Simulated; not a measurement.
**CoMo: the effect of functional**

The system is CoMo.

```
Mo Co
1.0
     2.71278    0.00000    0.00000
    -1.35639    2.34933    0.00000
     0.00000    0.00000    4.21132
Mo Co
1 1
Direct
  0.33333 0.66667 0.00000
  0.66667 0.33333 0.50000
```

The cell comes from a database or a generator and needn't be the stable form of this composition.

The cell isn't the ideal one: volume scaled by 1.02.

Alike in all runs:

- Program: an electronic-structure code
- Task: single point
- Potentials or basis: built-in PAW
- k mesh: 11 × 11 × 7
- Occupations: fermi-dirac, width 0.05 eV
- Spin: collinear spin, ferromagnetic start
- Starting moments: [1.0, 2.0] μB

Q: One run gave: pressure -5.1 GPa; moment 0.97 μB. Which functional did it use?
A. PBEsol
B. LDA
C. r2SCAN

A: C.

| functional | cutoff | pressure (GPa) | moment (μB) |
| --- | --- | --- | --- |
| LDA | 420 eV (not typed: the program's choice for these potentials) | -17.5 | 0.35 |
| PBEsol | 420 eV (not typed: the program's choice for these potentials) | -11.3 | 0.55 |
| r2SCAN | 500 eV (not typed: the program's choice for these potentials) | -5.1 | 0.97 |

Caveats: the PAW data sets come from PBE, with cores solved anew for the run's functional, which leaves a small shift of forces and pressure; the magnetic or orbital state may not be the lowest (some runs); the starting moments weren't kept (some runs).

Runs at the PBE level aren't shown here.

Wall-clock times with 2 atoms in the input: PBEsol single point, 23 s; r2SCAN single point, 49 s; LDA single point, 60 s. They ran on 2 threads of Intel Xeon at 2.5 GHz (Skylake/Cascade Lake). The times give a sense of scale, and aren't a controlled comparison. The hosts were shared with other jobs. The program was a development build.
